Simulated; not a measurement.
# ZrOs: response to strain, part 2 of 2

ZrOs is deformed so: equal xx and yy strain of +1 %. What stress and forces result, by LAPW, PAW and all-electron datasets made for the crystal?

DFT LDA; a database cell (COD). «Crystal datasets» are all-electron PAW datasets made for this crystal.

**5. Datasets made for this crystal**

The input, input.yaml:

```yaml
crystal:
  lattice:
    - [3.29563, 0.0, 0.0]
    - [0.0, 3.29563, 0.0]
    - [0.0, 0.0, 3.263]
  atoms:
    - { symbol: Zr, position: [0.5, 0.5, 0.5] }
    - { symbol: Os, position: [0.0, 0.0, 0.0] }
kpoints:
  mp_grid: { grid: [13, 13, 13] }
scf:
  occupations: { method: fermi_dirac, width: 0.03 }
hamiltonian:
  xc: lda
  pseudopotentials: { kind: all_electron, datasets: crystal }
output:
  forces: true
  stress: true
  eigenvalues: true
  efg: { contact_densities: true }
```

On the command line:

```bash
$ dft run input.yaml --threads 1 --pin off --max-ram 3072MiB --backend cpu --events-out ev --progress --plain --runs-dir out
```

The program printed:

```text
hamiltonian.pseudopotentials.datasets: crystal makes datasets for this crystal and solves the spheres of its atoms anew in each pass: cutoff 460.0 eV, the density's 1840.0 eV; for an error of 0.50 meV an atom under PBE, 1.0 meV for the cell; an energy difference from a run of another recipe may be off by several times the error for the cell, under r2SCAN by more, where some 0.1 meV an atom stays at smaller errors; Zr in spheres of 1.376 Å, 12 of its electrons in bands; Os in spheres of 1.376 Å, 30 of its electrons in bands
band count auto-derived: 28 (N_el = 42.0; filled up to band 21; 26 by the electrons, moments and atoms)
Zr, Os: output.efg is read without spin–orbit coupling, which moves field gradients at and beside such atoms by some per cent and up to a factor of two; PAW files take it under magnetization.noncollinear and magnetization.spin_orbit
Engine: dft
Pseudopotentials: kind: all_electron
Pseudopotential: Zr, paw, valence charge 12, recommended cutoff 460 eV (normal), Koelling and Harmon's equation, gaussian nucleus
Pseudopotential: Os, paw, valence charge 30, recommended cutoff 460 eV (normal), Koelling and Harmon's equation, gaussian nucleus
Functional definition: SPW92
  exchange = slater_x
  correlation = pw_c
Crystal: 2 atoms, lattice volume = 35.440 Å³
Basis set: ecut = 460 eV, 775 PW (Γ)
Bands: 28, of which v1, the nominal top of the filled ones, is band 21 counted from 1 (20 counted from 0)
Symmetry: 16 space group operations
Space group: P4/mmm (ITA 123), of the structure as read, at distance tolerance 3.3e-5 Å
k-points: 196 of 2197
Non-local potential: Zr, projectors of the file, l = 0: 2, l = 1: 2, l = 2: 2
Non-local potential: Os, projectors of the file, l = 0: 2, l = 1: 2, l = 2: 2, l = 3: 3
PAW form: soft (Blöchl's): semilocal exchange-correlation on the pseudo side does not see the compensation charge
PAW one-centre angular grid: Zr, 590 points (default); XC on its mesh's 1891 points in the sphere
PAW one-centre angular grid: Os, 590 points (default); XC on its mesh's 1817 points in the sphere
Initial density: superposition of atomic densities (neutral atoms: chi_scale 0, normalization atom)
Initial wavefunctions: pseudopotential atomic-orbital guess
Functional: x = slater, c = lda
iter 1 solved again at ethr=1.64e-2 eV; its pass at ethr=1.00e-1 eV (dr2=6.89e0 eV) is discarded
SCF iter   1: F=—  HF=-566983.238872 eV  |F-HF|=—  |Δ(HF+E_count)|=         —  Δρ=1.19e-1  dr2=6.91e0  ethr=1.64e-2  ⟨swp⟩=2.2  Hψ=27814  notcnv=0
preconditioner: auto → Kerker (q_TF=auto, 2.807 Å⁻¹)  [metal: Δε(μ)=0.040 eV  Ē_g=7.323 eV  σ=0.030 eV  W_gap=0.31  n_scr=18 (ndim 8)  ℏωp=21.6 eV  f_vac=0.000  D(μ)=0.38/eV (n_scr^D=0)]
iter 2 solved again at ethr=1.32e-3 eV; its pass at ethr=1.64e-2 eV (dr2=5.53e-1 eV) is discarded
SCF iter   2: F=—  HF=-566982.163626 eV  |F-HF|=—  |Δ(HF+E_count)|=    1.08e0  Δρ=4.05e-2  dr2=5.45e-1  ethr=1.32e-3  ⟨swp⟩=2.7  Hψ=22193  notcnv=0  defer=25
SCF iter   3: F=—  HF=-566981.912612 eV  |F-HF|=—  |Δ(HF+E_count)|=   2.51e-1  Δρ=1.91e-2  dr2=1.43e-1  ethr=1.30e-3  ⟨swp⟩=2.3  Hψ=11054  notcnv=0  defer=5
SCF iter   4: F=—  HF=-566981.902593 eV  |F-HF|=—  |Δ(HF+E_count)|=   1.00e-2  Δρ=1.16e-2  dr2=8.65e-2  ethr=3.41e-4  ⟨swp⟩=3.1  Hψ=15600  notcnv=0  defer=5
SCF iter   5: F=—  HF=-566981.906173 eV  |F-HF|=—  |Δ(HF+E_count)|=   3.58e-3  Δρ=3.66e-3  dr2=4.32e-3  ethr=2.06e-4  ⟨swp⟩=3.0  Hψ=12430  notcnv=0  defer=1
SCF iter   6: F=—  HF=-566981.907458 eV  |F-HF|=—  |Δ(HF+E_count)|=   1.29e-3  Δρ=2.01e-3  dr2=2.28e-3  ethr=1.03e-5  ⟨swp⟩=3.1  Hψ=14045  notcnv=0  defer=2
SCF iter   7: F=—  HF=-566981.909301 eV  |F-HF|=—  |Δ(HF+E_count)|=   1.84e-3  Δρ=4.71e-4  dr2=5.70e-5  ethr=5.44e-6  ⟨swp⟩=2.8  Hψ=12998  notcnv=0  defer=2
SCF iter   8: F=—  HF=-566981.909282 eV  |F-HF|=—  |Δ(HF+E_count)|=   1.90e-5  Δρ=2.73e-4  dr2=4.15e-5  ethr=1.36e-7  ⟨swp⟩=3.0  Hψ=14178  notcnv=0  defer=1
SCF iter   9: F=—  HF=-566981.909275 eV  |F-HF|=—  |Δ(HF+E_count)|=   7.34e-6  Δρ=2.15e-5  dr2=1.85e-7  ethr=9.88e-8  ⟨swp⟩=2.0  Hψ=9635  notcnv=0  defer=1
SCF iter  10: F=—  HF=-566981.909275 eV  |F-HF|=—  |Δ(HF+E_count)|=   8.06e-8  Δρ=1.44e-5  dr2=1.07e-7  ethr=4.40e-10  ⟨swp⟩=3.6  Hψ=10950  notcnv=0  defer=1
SCF iter  11: F=-566981.909275 eV  HF=-566981.909275 eV  |F-HF|=1.72e-8  |Δ(HF+E_count)|=   1.50e-8  Δρ=5.43e-6  dr2=1.76e-8  ethr=2.54e-10  ⟨swp⟩=3.0  Hψ=10611  notcnv=0  defer=1
SCF 1 converged in 11 iterations: F = -566981.909276 eV  dr2 = 1.76e-8
  Residual-converged pass: ⟨swp⟩=3.0  Hψ=11272  notcnv=0  max |occ|·‖R‖ = 5.1e-6 eV (tolerance 5.3e-6 eV)  dr2=1.78e-8  dr2_onsite=6.62e-9  max |Δocc| = 1.3e-11
SCF converged after 11 iterations
Free energy (F): -566981.909276 eV
Harris-Foulkes:  -566981.909276 eV  (|F-HF|=1.72e-8)
Internal energy: -566981.907137 eV  (E = F + TS)
E sigma→0 (E₀):  -566981.908206 eV
Entropy (-TS):   -0.002138 eV (-1.069 meV/atom)
Past the cutoff: the bands carry plane waves up to 1.75 times it, of which those up to 1.5 times it add -0.000550 eV an atom, each by itself; the spheres take 0.000606 eV an atom off the energy for waves past 1.75 times it
By the cutoff:   a pressure is off by up to 0.011 GPa (1.2 times the spheres' own share and the shells' term, over an atom's volume, and 0.004 GPa: a bound that held against runs at twice the plane waves)
Past the cutoffs: a stress includes 0.0064 GPa for waves and charges beyond them, in addition to the slope of what the spheres take
In the spheres:  the bands' charges fall short by 2.6e-7 e at most (sound up to 1e-3)
Fermi energy:    22.912219 eV
--- Per-component energies (eV) ---
  The terms above E_closure are by the made datasets' own strengths, without shells solved beside the bands.
--- Forces (eV/Å), atoms counted from 1 ---
  atom   1  Zr     0.00000000    -0.00000000    -0.00000000
  atom   2  Os     0.00000000     0.00000000     0.00000000
  max |Σ_I F_I| component: 1.58e-29 eV/Å
--- Stress (GPa, compression-positive) ---
      -11.971445      -0.000000       0.000000
       -0.000000     -11.971445      -0.000000
        0.000000      -0.000000      -9.993980
  P = ⅓ Tr σ = -11.3123 GPa (-113.123 kbar)
--- PAW observables at the nuclei: V_zz in 10²¹ V/m², potentials from the cell's mean, atoms counted from 1 ---
  atom   1  Zr V_zz =    +0.130019   η = 0.0000   by run symmetry: allowed
            electrostatic potential = -5931.973727 V   contact ρ = 488445.668187 e/Å³
  atom   2  Os V_zz =    -2.119213   η = 0.0000   by run symmetry: allowed
            electrostatic potential = -15454.878034 V   contact ρ = 10266687.218669 e/Å³
--- Band table (eV; the first three rows and the last of 196) ---
  k-point 0: bands = ["-63.0070", "-25.7357", "-23.6902", "-23.6902", "-23.6873", "-23.6457", "-23.6457", "-23.6451", "-23.5915", "-22.3645", "-22.3645", "-22.3525", "-3.6518", "-3.6518", "-3.6366", "15.0370", "17.8584", "17.8784", "21.3125", "21.4066", "21.4066", "24.9168", "25.0599", "27.9835", "27.9835"]
  k-point 1: bands = ["-63.0068", "-25.7345", "-23.6902", "-23.6902", "-23.6874", "-23.6457", "-23.6457", "-23.6451", "-23.5915", "-22.3640", "-22.3640", "-22.3554", "-3.6677", "-3.6508", "-3.6508", "15.1664", "17.9184", "17.9817", "21.3532", "21.3877", "21.3877", "24.8958", "24.9792", "27.4388", "27.4388"]
  k-point 2: bands = ["-63.0065", "-25.7313", "-23.6902", "-23.6902", "-23.6876", "-23.6456", "-23.6456", "-23.6451", "-23.5915", "-22.3634", "-22.3627", "-22.3627", "-3.7531", "-3.6481", "-3.6481", "15.5427", "18.0957", "18.2712", "21.3409", "21.3409", "21.4709", "24.4439", "25.1379", "26.4631", "26.4631"]
  k-point 195: bands = ["-63.0010", "-25.6269", "-23.6914", "-23.6914", "-23.6886", "-23.6451", "-23.6451", "-23.6446", "-23.5908", "-22.4193", "-22.4192", "-22.4165", "-4.0377", "-4.0107", "-4.0093", "19.9035", "20.0517", "20.0744", "20.8362", "20.8367", "20.8931", "23.4808", "23.5497", "26.9060", "27.8789"]
```

It took 47 s on 1 thread of Arm Neoverse V2, shared host; peak memory 1.2 GiB.

Read from it: pressure -11.31 GPa; no gap; Vzz Zr1 0.13 (η = 0.00), Os2 -2.12 (η = 0.00) (10²¹ V/m²).

**6. Stress and forces compared**

Stress (GPa, compression positive):

```csv
method,xx,yy,zz,yz,xz,xy
LAPW,-11.97,-11.97,-10.00,0.00,0.00,0.00
PAW,-12.00,-12.00,-10.02,0.00,0.00,0.00
crystal datasets,-11.97,-11.97,-9.99,0.00,0.00,0.00
```

| method | pressure (GPa) | Vzz Zr1 (10²¹ V/m²) | Vzz Os2 (10²¹ V/m²) | SCF cycles, all passes |
| --- | --- | --- | --- | --- |
| LAPW | -11.31 | – | – | 10 |
| PAW | -11.34 | 0.13 | -2.09 | 6 |
| crystal datasets | -11.31 | 0.13 | -2.12 | 11 |

**7. Results**

The summary covers parts 1 to 2.

| quantity | value |
| --- | --- |
| pressure | LAPW -11.31, PAW -11.34, crystal datasets -11.31 GPa |
| largest shear or deviatoric stress (LAPW) | 1.32 GPa |

**Reading.** The largest part of the stress beyond the pressure is 1.32 GPa in size, in the zz component; the atoms are carried along and not relaxed. No run of the undeformed cell stands beside it, so the pressure holds what the given cell had before the change. PAW: stress within 0.02 GPa of LAPW. Crystal datasets: stress within 0.01 GPa of LAPW. Spin-orbit coupling is left out, though the cell holds Os; in elements this heavy it can shift bands and gaps by tenths of an eV.
